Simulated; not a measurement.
# Tl2B: a trial structure relaxed

Where does this trial cell of Tl2B go when cell and atoms are let free?

Program: an electronic-structure code. Level of theory: DFT PBE, scalar-relativistic, plane waves, PAW. These are calculated values, not measurements.

### 1 The system as given

The structure is hexagonal, space group P6_3/mmc (No. 194). Conventional cell: a = 3.189 Å, b = 3.189 Å, c = 21.890 Å, α = 90.00°, β = 90.00°, γ = 120.00°. Tl (site symmetry 3m) has 3 B at 2.31 Å in its first shell of neighbours. Around B (site symmetry -3m) lie 6 Tl at 2.31 Å.

Coordinates:

```
Tl B
1.0
     3.18902    0.00000    0.00000
    -1.59451    2.76177    0.00000
     0.00000    0.00000   21.88990
Tl B
4 2
Direct
  0.33333 0.66667 0.93634
  0.33333 0.66667 0.56366
  0.66667 0.33333 0.06366
  0.66667 0.33333 0.43634
  0.00000 0.00000 0.00000
  0.00000 0.00000 0.50000
```

Recipe of the guess: species swapped into a database cell of VS2 (P6_3/mmc, No. 194), with B on the V sites and Tl on the S sites. The dimensions are guesses.

### 2 Probe: one point on a coarse mesh

Input file input.yaml:

```yaml
crystal:
  lattice:
    - [3.18902292, 0.0, 0.0]
    - [-1.59451146, 2.76177486, 0.0]
    - [0.0, 0.0, 21.8899004]
  atoms:
    - { symbol: Tl, position: [0.33333333, 0.66666667, 0.93634301] }
    - { symbol: Tl, position: [0.33333333, 0.66666667, 0.56365699] }
    - { symbol: Tl, position: [0.66666667, 0.33333333, 0.06365699] }
    - { symbol: Tl, position: [0.66666667, 0.33333333, 0.43634301] }
    - { symbol: B, position: [0.0, 0.0, 0.0] }
    - { symbol: B, position: [0.0, 0.0, 0.5] }
basis:
  ecutwfc: 420
kpoints:
  mp_grid: { grid: [6, 6, 1] }
hamiltonian:
  xc: pbe
scf:
  occupations: { method: gaussian, width: 0.1 }
  lower_state_search: "off"
output:
  forces: true
  stress: true
  eigenvalues: true
```

Launch:

```
$ dft run input.yaml --threads 1 --pin off --max-ram 2560MiB --backend cpu --events-out ev --progress --plain --runs-dir out
```

Log (excerpt; [...] marks lines left out):

```text
[...]
SCF converged after 8 iterations
Free energy (F): -46078.274201 eV
[...]
E sigma→0 (E₀):  -46078.264056 eV
Entropy (-TS):   -0.020290 eV (-3.382 meV/atom)
Fermi energy:    5.714423 eV
[...]
--- Forces (eV/Å), atoms counted from 1 ---
  atom   1  Tl     0.00000000    -0.00000000    -2.31179549
  atom   2  Tl    -0.00000000    -0.00000000     2.31179549
  atom   3  Tl    -0.00000000     0.00000000     2.31179549
  atom   4  Tl     0.00000000     0.00000000    -2.31179549
  atom   5  B      0.00000000     0.00000000     0.00000000
  atom   6  B     -0.00000000     0.00000000     0.00000000
[...]
--- Stress (GPa, compression-positive) ---
       20.535481       0.000000       0.000000
        0.000000      20.535481       0.000000
        0.000000       0.000000      10.690512
  P = ⅓ Tr σ = 17.2538 GPa (172.538 kbar)
--- Band table (eV; the first three rows and the last of 7) ---
[...]
```

Wall time 1.7 s (1 thread of Intel Xeon 6975P-C (Granite Rapids), shared host); peak memory 0.48 GiB.

The probe gives pressure 17.3 GPa, largest force 2.31 eV/Å, gap on this mesh none (metal). A guess like this is first relaxed loosely on the coarse mesh.

### 3 Coarse relaxation

input.yaml: that of step 2 with these lines changed.

```diff
@@ -25 +25,6 @@
   eigenvalues: true
+relax:
+  adjacent_minimum: "off"
+  f_tol: 0.04
+  max_steps: 70
+  cell: { stress_tol: 0.4 }
```

Launch:

```
$ dft run input.yaml --threads 1 --pin off --max-ram 2560MiB --backend cpu --events-out ev --progress --plain --runs-dir out
```

Log:

```text
Warning: RAYON_NUM_THREADS=1 ignored (pool sized by the plan → 1); use --threads N
Engine: dft, x86_64-unknown-linux-gnu
Pseudopotentials: kind: paw
Pseudopotential: Tl, paw, valence charge 13, recommended cutoff 420 eV (normal), Tl.paw
Pseudopotential: B, paw, valence charge 3, recommended cutoff 420 eV (normal), B.paw
Functional definition: PBE
  parameter kappa = 0.804
  parameter beta = 0.06672455060314922
  exchange = pbe_x(kappa = kappa, mu = beta*pi^2/3)
  correlation = pbe_c(beta = beta)
Crystal: 6 atoms, lattice volume = 192.792 Å³
Basis set: ecut = 420 eV, 3793 PW (Γ), exchange–correlation on 48×48×300 points (8 copies of the dense FFT grid, shifted against one another)
Bands: 35, of which v1, the nominal top of the filled ones, is band 29 counted from 1 (28 counted from 0)
Symmetry: 24 space group operations
Space group: P63/mmc (ITA 194), of the structure as read, at distance tolerance 5.8e-5 Å
k-points: 7 of 36
Non-local potential: Tl, projectors of the file, l = 0: 2, l = 1: 2, l = 2: 2, l = 3: 1
Non-local potential: B, projectors of the file, l = 0: 2, l = 1: 2, l = 2: 1
PAW form: soft (Blöchl's): semilocal exchange-correlation on the pseudo side does not see the compensation charge
PAW one-centre angular grid: Tl, 590 points (default); XC on 64 Gauss nodes
PAW one-centre angular grid: B, 110 points (default); XC on 64 Gauss nodes
Initial density: superposition of atomic densities (neutral atoms: chi_scale 0, normalization atom), corrected by the library's trained network
Initial wavefunctions: pseudopotential atomic-orbital guess
Functional: x = pbe(κ = 0.804, μ = 0.2195149727645171), c = pbe(β = 0.06672455060314922)
SCF iter   1: F=—  HF=-46078.292352 eV  |F-HF|=—  |Δ(HF+E_count)|=         —  Δρ=4.83e-3  dr2=7.95e-2  ethr=1.77e-3  ⟨swp⟩=7.6  Hψ=1245  notcnv=0
preconditioner: auto → LDOS  [insulator: Δε(μ)=0.316 eV  Ē_g=12.110 eV  σ=0.100 eV  W_gap=0.73  n_scr=14 (ndim 8)  ℏωp=20.4 eV  f_vac=0.401  D(μ)=4.24/eV (n_scr^D=12)  ε∞_Penn≈3.8  β→1.0]
SCF iter   2: F=—  HF=-46078.274429 eV  |F-HF|=—  |Δ(HF+E_count)|=   1.79e-2  Δρ=2.00e-3  dr2=9.36e-3  ethr=1.37e-4  ⟨swp⟩=2.1  Hψ=398  notcnv=0  defer=6
SCF iter   3: F=—  HF=-46078.274681 eV  |F-HF|=—  |Δ(HF+E_count)|=   2.52e-4  Δρ=6.57e-4  dr2=2.06e-3  ethr=1.61e-5  ⟨swp⟩=2.1  Hψ=459  notcnv=0  defer=6
SCF iter   4: F=—  HF=-46078.274349 eV  |F-HF|=—  |Δ(HF+E_count)|=   3.32e-4  Δρ=3.55e-4  dr2=2.78e-4  ethr=3.55e-6  ⟨swp⟩=2.0  Hψ=454  notcnv=0  defer=6
SCF iter   5: F=—  HF=-46078.274293 eV  |F-HF|=—  |Δ(HF+E_count)|=   5.66e-5  Δρ=5.47e-5  dr2=2.56e-5  ethr=4.79e-7  ⟨swp⟩=2.0  Hψ=455  notcnv=0  defer=6
SCF iter   6: F=—  HF=-46078.274202 eV  |F-HF|=—  |Δ(HF+E_count)|=   9.12e-5  Δρ=2.16e-5  dr2=3.21e-6  ethr=4.42e-8  ⟨swp⟩=2.1  Hψ=446  notcnv=0  defer=6
SCF iter   7: F=—  HF=-46078.274201 eV  |F-HF|=—  |Δ(HF+E_count)|=   3.80e-7  Δρ=4.67e-6  dr2=2.65e-7  ethr=5.53e-9  ⟨swp⟩=2.9  Hψ=448  notcnv=0  defer=6
SCF iter   8: F=-46078.274201 eV  HF=-46078.274201 eV  |F-HF|=4.15e-8  |Δ(HF+E_count)|=   1.95e-8  Δρ=3.19e-6  dr2=5.04e-8  ethr=1.72e-10  ⟨swp⟩=9.7  Hψ=1127  notcnv=0
SCF 1 converged in 8 iterations: F = -46078.274201 eV  dr2 = 5.04e-8
relax step   1: F+E_penalty+E_count = -46078.27420127 eV  Δ(F+E_penalty+E_count) = +0.000e0 eV  max|allowed force component| = 2.312e0 eV/Å  Δτ_max = 0.0000 Å  P = +17.254 GPa  Ω = 192.792 Å³  (8 SCF iters, dr2 threshold 1.00e-7 eV, accepted)
[... from here on, the SCF cycles and remarks between the steps are left out ...]
relax step   2: F+E_penalty+E_count = -46080.57100500 eV  Δ(F+E_penalty+E_count) = -2.297e0 eV  max|allowed force component| = 5.740e-1 eV/Å  Δτ_max = 0.0902 Å  P = +6.874 GPa  Ω = 214.954 Å³  energy of the carried Pulay correction = -8.213e-3 eV  (8 SCF iters, dr2 threshold 6.00e-7 eV, accepted)
relax step   3: F+E_penalty+E_count = -46081.40690730 eV  Δ(F+E_penalty+E_count) = -8.359e-1 eV  max|allowed force component| = 6.263e-2 eV/Å  Δτ_max = 0.0348 Å  P = +3.455 GPa  Ω = 235.662 Å³  energy of the carried Pulay correction = -1.512e-2 eV  (7 SCF iters, dr2 threshold 6.00e-7 eV, accepted)
relax step   4: F+E_penalty+E_count = -46081.78137644 eV  Δ(F+E_penalty+E_count) = -3.745e-1 eV  max|allowed force component| = 3.839e-1 eV/Å  Δτ_max = 0.0676 Å  P = +1.715 GPa  Ω = 254.800 Å³  energy of the carried Pulay correction = -2.095e-2 eV  (7 SCF iters, dr2 threshold 6.00e-7 eV, accepted)
relax step   5: F+E_penalty+E_count = -46081.86400488 eV  Δ(F+E_penalty+E_count) = -8.263e-2 eV  max|allowed force component| = 1.125e-1 eV/Å  Δτ_max = 0.0279 Å  P = +0.354 GPa  Ω = 262.421 Å³  energy of the carried Pulay correction = -2.314e-2 eV  (6 SCF iters, dr2 threshold 6.00e-7 eV, accepted)
relax step   6: F+E_penalty+E_count = -46081.87529568 eV  Δ(F+E_penalty+E_count) = -1.129e-2 eV  max|allowed force component| = 5.746e-3 eV/Å  Δτ_max = 0.0597 Å  P = -0.089 GPa  Ω = 256.696 Å³  energy of the carried Pulay correction = -2.150e-2 eV  (6 SCF iters, dr2 threshold 6.00e-7 eV, accepted)
relax step   7: F+E_penalty+E_count = -46081.87803759 eV  Δ(F+E_penalty+E_count) = -2.742e-3 eV  max|allowed force component| = 1.206e-2 eV/Å  Δτ_max = 0.0248 Å  P = -0.109 GPa  Ω = 252.918 Å³  energy of the carried Pulay correction = -2.040e-2 eV  (7 SCF iters, accepted)
relax step   8: F+E_penalty+E_count = -46081.88643060 eV  Δ(F+E_penalty+E_count) = -8.393e-3 eV  max|allowed force component| = 2.899e-3 eV/Å  Δτ_max = 0.0791 Å  P = -0.049 GPa  Ω = 239.948 Å³  energy of the carried Pulay correction = -1.647e-2 eV  (8 SCF iters, accepted)
relax step   9: F+E_penalty+E_count = -46081.89285957 eV  Δ(F+E_penalty+E_count) = -6.429e-3 eV  max|allowed force component| = 5.449e-2 eV/Å  Δτ_max = 0.0791 Å  P = +0.102 GPa  Ω = 227.090 Å³  energy of the carried Pulay correction = -1.234e-2 eV  (8 SCF iters, accepted)
relax step  10: F+E_penalty+E_count = -46081.89580091 eV  Δ(F+E_penalty+E_count) = -2.941e-3 eV  max|allowed force component| = 5.101e-2 eV/Å  Δτ_max = 0.0515 Å  P = +0.281 GPa  Ω = 219.392 Å³  energy of the carried Pulay correction = -9.752e-3 eV  (7 SCF iters, dr2 threshold 1.86e-7 eV, accepted)
relax step  11: F+E_penalty+E_count = -46081.89763693 eV  Δ(F+E_penalty+E_count) = -1.836e-3 eV  max|allowed force component| = 4.761e-2 eV/Å  Δτ_max = 0.0130 Å  P = +0.179 GPa  Ω = 218.372 Å³  energy of the carried Pulay correction = -9.401e-3 eV  (5 SCF iters, dr2 threshold 1.63e-7 eV, accepted)
relax step  12: F+E_penalty+E_count = -46081.90423128 eV  Δ(F+E_penalty+E_count) = -6.594e-3 eV  max|allowed force component| = 5.593e-2 eV/Å  Δτ_max = 0.0930 Å  P = +0.093 GPa  Ω = 207.743 Å³  energy of the carried Pulay correction = -5.640e-3 eV  (7 SCF iters, dr2 threshold 1.42e-7 eV, accepted)
relax step  13: F+E_penalty+E_count = -46081.90722463 eV  Δ(F+E_penalty+E_count) = -2.993e-3 eV  max|allowed force component| = 6.154e-2 eV/Å  Δτ_max = 0.0894 Å  P = -0.351 GPa  Ω = 201.500 Å³  energy of the carried Pulay correction = -3.337e-3 eV  (6 SCF iters, dr2 threshold 1.95e-7 eV, accepted)
relax step  14: F+E_penalty+E_count = -46081.92614690 eV  Δ(F+E_penalty+E_count) = -1.892e-2 eV  max|allowed force component| = 3.407e-2 eV/Å  Δτ_max = 0.1008 Å  P = +0.111 GPa  Ω = 188.025 Å³  energy of the carried Pulay correction = +1.892e-3 eV  (7 SCF iters, dr2 threshold 2.37e-7 eV, accepted)
relax step  15: F+E_penalty+E_count = -46082.01375713 eV  Δ(F+E_penalty+E_count) = -8.761e-2 eV  max|allowed force component| = 1.282e-1 eV/Å  Δτ_max = 0.0542 Å  P = +0.510 GPa  Ω = 177.510 Å³  energy of the carried Pulay correction = +6.236e-3 eV  (6 SCF iters, dr2 threshold 6.00e-7 eV, accepted)
relax step  16: F+E_penalty+E_count = -46082.11473971 eV  Δ(F+E_penalty+E_count) = -1.010e-1 eV  max|allowed force component| = 3.092e-1 eV/Å  Δτ_max = 0.0696 Å  P = +0.592 GPa  Ω = 167.100 Å³  energy of the carried Pulay correction = +1.079e-2 eV  (7 SCF iters, dr2 threshold 6.00e-7 eV, accepted)
relax step  17: F+E_penalty+E_count = -46082.33160649 eV  Δ(F+E_penalty+E_count) = -2.169e-1 eV  max|allowed force component| = 2.854e-1 eV/Å  Δτ_max = 0.0968 Å  P = +0.103 GPa  Ω = 155.857 Å³  energy of the carried Pulay correction = +1.601e-2 eV  (7 SCF iters, dr2 threshold 6.00e-7 eV, accepted)
relax step  18: F+E_penalty+E_count = -46082.56188871 eV  Δ(F+E_penalty+E_count) = -2.303e-1 eV  max|allowed force component| = 1.160e0 eV/Å  Δτ_max = 0.0488 Å  P = +0.529 GPa  Ω = 143.686 Å³  energy of the carried Pulay correction = +2.206e-2 eV  (7 SCF iters, dr2 threshold 6.00e-7 eV, accepted)
relax step  19: F+E_penalty+E_count = -46082.58830874 eV  Δ(F+E_penalty+E_count) = -2.642e-2 eV  max|allowed force component| = 3.218e-2 eV/Å  Δτ_max = 0.1951 Å  P = +2.148 GPa  Ω = 134.091 Å³  energy of the carried Pulay correction = +2.715e-2 eV  (6 SCF iters, dr2 threshold 6.00e-7 eV, accepted)
relax step  20: F+E_penalty+E_count = -46082.77034315 eV  Δ(F+E_penalty+E_count) = -1.820e-1 eV  max|allowed force component| = 2.687e-2 eV/Å  Δτ_max = 0.0641 Å  P = -3.639 GPa  Ω = 148.455 Å³  energy of the carried Pulay correction = +1.964e-2 eV  (7 SCF iters, dr2 threshold 6.00e-7 eV, accepted)
relax step  21: F+E_penalty+E_count = -46082.88449904 eV  Δ(F+E_penalty+E_count) = -1.142e-1 eV  max|allowed force component| = 7.361e-2 eV/Å  Δτ_max = 0.0098 Å  P = -1.209 GPa  Ω = 140.941 Å³  energy of the carried Pulay correction = +2.348e-2 eV  (6 SCF iters, dr2 threshold 6.00e-7 eV, accepted)
relax step  22: F+E_penalty+E_count = -46082.89674626 eV  Δ(F+E_penalty+E_count) = -1.225e-2 eV  max|allowed force component| = 2.043e-1 eV/Å  Δτ_max = 0.0684 Å  P = -0.143 GPa  Ω = 137.506 Å³  energy of the carried Pulay correction = +2.530e-2 eV  (6 SCF iters, dr2 threshold 6.00e-7 eV, accepted)
relax step  23: F+E_penalty+E_count = -46082.90617083 eV  Δ(F+E_penalty+E_count) = -9.425e-3 eV  max|allowed force component| = 5.602e-2 eV/Å  Δτ_max = 0.0324 Å  P = +0.300 GPa  Ω = 137.062 Å³  energy of the carried Pulay correction = +2.554e-2 eV  (6 SCF iters, dr2 threshold 6.00e-7 eV, accepted)
relax step  24: F+E_penalty+E_count = -46082.90690495 eV  Δ(F+E_penalty+E_count) = -7.341e-4 eV  max|allowed force component| = 3.382e-3 eV/Å  Δτ_max = 0.0066 Å  P = +0.009 GPa  Ω = 137.619 Å³  energy of the carried Pulay correction = +2.524e-2 eV  (6 SCF iters, dr2 threshold 4.06e-7 eV, accepted)
relax step  25: F+E_penalty+E_count = -46082.98810238 eV  Δ(F+E_penalty+E_count) = -8.120e-2 eV  max|allowed force component| = 2.562e-3 eV/Å  Δτ_max = 0.0000 Å  P = +0.878 GPa  Ω = 137.619 Å³  stress off target by 1.36e0 GPa  SCF on the basis re-selected at this cell (its energy is not comparable with the rows above)  (6 SCF iters)
relax step  26: F+E_penalty+E_count = -46083.00456129 eV  Δ(F+E_penalty+E_count) = -1.646e-2 eV  max|allowed force component| = 2.101e-2 eV/Å  Δτ_max = 0.0227 Å  P = +0.327 GPa  Ω = 139.711 Å³  energy of the carried Pulay correction = -9.400e-4 eV  (6 SCF iters, dr2 threshold 6.00e-7 eV, accepted)
relax step  27: F+E_penalty+E_count = -46083.00583755 eV  Δ(F+E_penalty+E_count) = -1.276e-3 eV  max|allowed force component| = 5.846e-2 eV/Å  Δτ_max = 0.0248 Å  P = +0.052 GPa  Ω = 141.156 Å³  energy of the carried Pulay correction = -1.585e-3 eV  (6 SCF iters, dr2 threshold 6.00e-7 eV, accepted)
relax step  28: F+E_penalty+E_count = -46083.00692548 eV  Δ(F+E_penalty+E_count) = -1.088e-3 eV  max|allowed force component| = 2.183e-2 eV/Å  Δτ_max = 0.0156 Å  P = -0.034 GPa  Ω = 141.047 Å³  energy of the carried Pulay correction = -1.529e-3 eV  (6 SCF iters, dr2 threshold 2.14e-7 eV, accepted)
relax step  29: F+E_penalty+E_count = -46083.00869730 eV  Δ(F+E_penalty+E_count) = -1.772e-3 eV  max|allowed force component| = 2.188e-2 eV/Å  Δτ_max = 0.0000 Å  P = -0.031 GPa  Ω = 141.047 Å³  stress off target by 7.24e-2 GPa  SCF on the basis re-selected at this cell (its energy is not comparable with the rows above)  (8 SCF iters)
basis re-selected at this cell: Δ(F+E_penalty+E_count) = -1.772e-3 eV, ΔP = +0.004 GPa vs the last step (what re-selecting the basis moved, of the pressure what is left beyond the Pulay correction that the steps carried, after the strain that the cell walked since its last selection, with what the two solves' SCF thresholds leave and, on support functions, any second-order correction that the steps lacked; it is no measure of the basis error at this ecutwfc). This SCF's stress stands 7.24e-2 GPa from its target on what of the cell is left free (relax.cell.stress_tol is 4.00e-1 GPa) and its largest allowed force component is 2.19e-2 eV/Å (relax.f_tol is 4.00e-2 eV/Å): within both
SCF converged after 8 iterations
Free energy (F): -46083.008697 eV
Harris-Foulkes:  -46083.008697 eV  (|F-HF|=7.28e-12)
Internal energy: -46082.996713 eV  (E = F + TS)
E sigma→0 (E₀):  -46083.002705 eV
Entropy (-TS):   -0.011984 eV (-1.997 meV/atom)
Fermi energy:    8.765527 eV
--- Per-component energies (eV) ---
  E_band       = -14.847190
  E_kinetic    = 1422.538953
  E_local      = -3987.109666  (includes V_loc(G=0)·N_el)
  E_nonlocal   = 1294.658369
  E_hartree    = 1500.030829
  E_xc         = -979.019931
  E_vxc        = -635.239711  (∫ρ·V_xc dr)
  E_paw        = -40822.322897  (= ΣΔE_a)
  E_vpaw       = -1109.756928  (= ΣTr[D̂ρ^β])
  E_aug_tail   = 0.000134  (compensation charges beyond the density's cutoff)
  E_ewald      = -4511.772505
  E_smearing   = -0.011984  (= −TS)
  E_closure    = -0.000000  (closes the sum)
  Σ components = -46083.008697   (vs F -46083.008697, Δ=0.00e0)
--- Forces (eV/Å), atoms counted from 1 ---
  atom   1  Tl     0.00000000     0.00000000     0.02187998
  atom   2  Tl    -0.00000000     0.00000000    -0.02187998
  atom   3  Tl     0.00000000    -0.00000000    -0.02187998
  atom   4  Tl     0.00000000    -0.00000000     0.02187998
  atom   5  B     -0.00000000    -0.00000000     0.00000000
  atom   6  B     -0.00000000     0.00000000     0.00000000
  max |Σ_I F_I| component: 3.47e-18 eV/Å
--- Stress (GPa, compression-positive) ---
       -0.009984       0.000000       0.000000
        0.000000      -0.009984       0.000000
        0.000000       0.000000      -0.072395
  P = ⅓ Tr σ = -0.0308 GPa (-0.308 kbar)
--- Band table (eV; the first three rows and the last of 7) ---
  k-point 0: bands = ["-2.9539", "-2.8231", "-2.6614", "-2.6614", "-2.6414", "-2.6414", "-2.5655", "-2.5655", "-2.4468", "-2.4468", "-2.4038", "-2.4038", "-2.3916", "-2.2913", "-2.2913", "-2.2667", "-2.2667", "-2.2002", "-2.0424", "-2.0424", "-1.7716", "-1.1845", "1.2107", "3.8957", "5.2744", "9.7760", "10.1280", "10.1280", "10.2831", "10.2831", "10.4454", "12.2886", "13.4326", "13.6466", "13.6466"]
[... 3 lines left out ...]
--- Relaxed structure (27 steps of the walk, 27 accepted, 2 SCFs on fresh bases) ---
  F+E_penalty+E_count = -46083.00869730 eV   max|allowed force component| = 2.188e-2 eV/Å   (the final SCF, on the basis selected at the relaxed cell)
  cell:  # Å, volume = 141.0469 Å³
    - [3.8432242860269783, 0.0, 0.0]
    - [-1.9216121430134891, 3.328329864140675, 0.0]
    - [0.0, 0.0, 11.026597534843546]
  atoms:
    - { symbol: Tl, position: [0.3333333333333333, 0.6666666666666666, 0.8835680269936688] }
    - { symbol: Tl, position: [0.3333333333333333, 0.6666666666666666, 0.616431973006331] }
    - { symbol: Tl, position: [0.6666666666666666, 0.3333333333333333, 0.11643197300633122] }
    - { symbol: Tl, position: [0.6666666666666666, 0.3333333333333333, 0.3835680269936688] }
    - { symbol: B, position: [-9.444110211998648e-34, -1.1622537687594634e-35, 1.58495328373153e-19] }
    - { symbol: B, position: [-1.3468448642654528e-33, 1.0053495099769205e-33, 0.49999999999999994] }
```

Wall time 44 s (1 thread of Intel Xeon 6975P-C (Granite Rapids), shared host); peak memory 0.51 GiB.

Relaxation path:

| step | energy from step 1 (eV/cell) | largest force component (eV/Å) | pressure (GPa) | volume (Å³) |
| --- | --- | --- | --- | --- |
| 1 | 0.0000 | 2.3118 | 17.25 | 192.79 |
| 2 | -2.2968 | 0.5740 | 6.87 | 214.95 |
| 3 | -3.1327 | 0.0626 | 3.45 | 235.66 |
| 4 | -3.5072 | 0.3839 | 1.72 | 254.80 |
| 5 | -3.5898 | 0.1125 | 0.35 | 262.42 |
| 6 | -3.6011 | 0.0057 | -0.09 | 256.70 |
| 7 | -3.6038 | 0.0121 | -0.11 | 252.92 |
| 8 | -3.6122 | 0.0029 | -0.05 | 239.95 |
| 9 | -3.6187 | 0.0545 | 0.10 | 227.09 |
| 10 | -3.6216 | 0.0510 | 0.28 | 219.39 |
| 11 | -3.6234 | 0.0476 | 0.18 | 218.37 |
| 12 | -3.6300 | 0.0559 | 0.09 | 207.74 |
| 13 | -3.6330 | 0.0615 | -0.35 | 201.50 |
| 14 | -3.6519 | 0.0341 | 0.11 | 188.02 |
| 15 | -3.7396 | 0.1282 | 0.51 | 177.51 |
| 16 | -3.8405 | 0.3092 | 0.59 | 167.10 |
| 17 | -4.0574 | 0.2854 | 0.10 | 155.86 |
| 18 | -4.2877 | 1.1600 | 0.53 | 143.69 |
| 19 | -4.3141 | 0.0322 | 2.15 | 134.09 |
| 20 | -4.4961 | 0.0269 | -3.64 | 148.46 |
| 21 | -4.6103 | 0.0736 | -1.21 | 140.94 |
| 22 | -4.6225 | 0.2043 | -0.14 | 137.51 |
| 23 | -4.6320 | 0.0560 | 0.30 | 137.06 |
| 24 | -4.6327 | 0.0034 | 0.01 | 137.62 |
| 25 | -4.7139 | 0.0026 | 0.88 | 137.62 |
| 26 | -4.7304 | 0.0210 | 0.33 | 139.71 |
| 27 | -4.7316 | 0.0585 | 0.05 | 141.16 |
| 28 | -4.7327 | 0.0218 | -0.03 | 141.05 |
| 29 | -4.7345 | 0.0219 | -0.03 | 141.05 |

Step 1 is the start. Steps 25, 29 each repeat the geometry before them on a plane-wave basis chosen anew, so the energy can jump there without any move.

|  | before | after | change |
| --- | --- | --- | --- |
| a (Å) | 3.189 | 3.843 | +20.5 % |
| b (Å) | 3.189 | 3.843 | +20.5 % |
| c (Å) | 21.890 | 11.027 | -49.6 % |
| volume (Å³/atom) | 32.13 | 23.51 | -26.8 % |
| shortest distance (Å) | 2.309 | 2.564 | +11.0 % |
| space group (0.01 Å) | P6_3/mmc | P6_3/mmc | same |

The run keeps the 24 symmetry operations of the start, so it could not have lowered the symmetry.

[end of part 1 of 3]
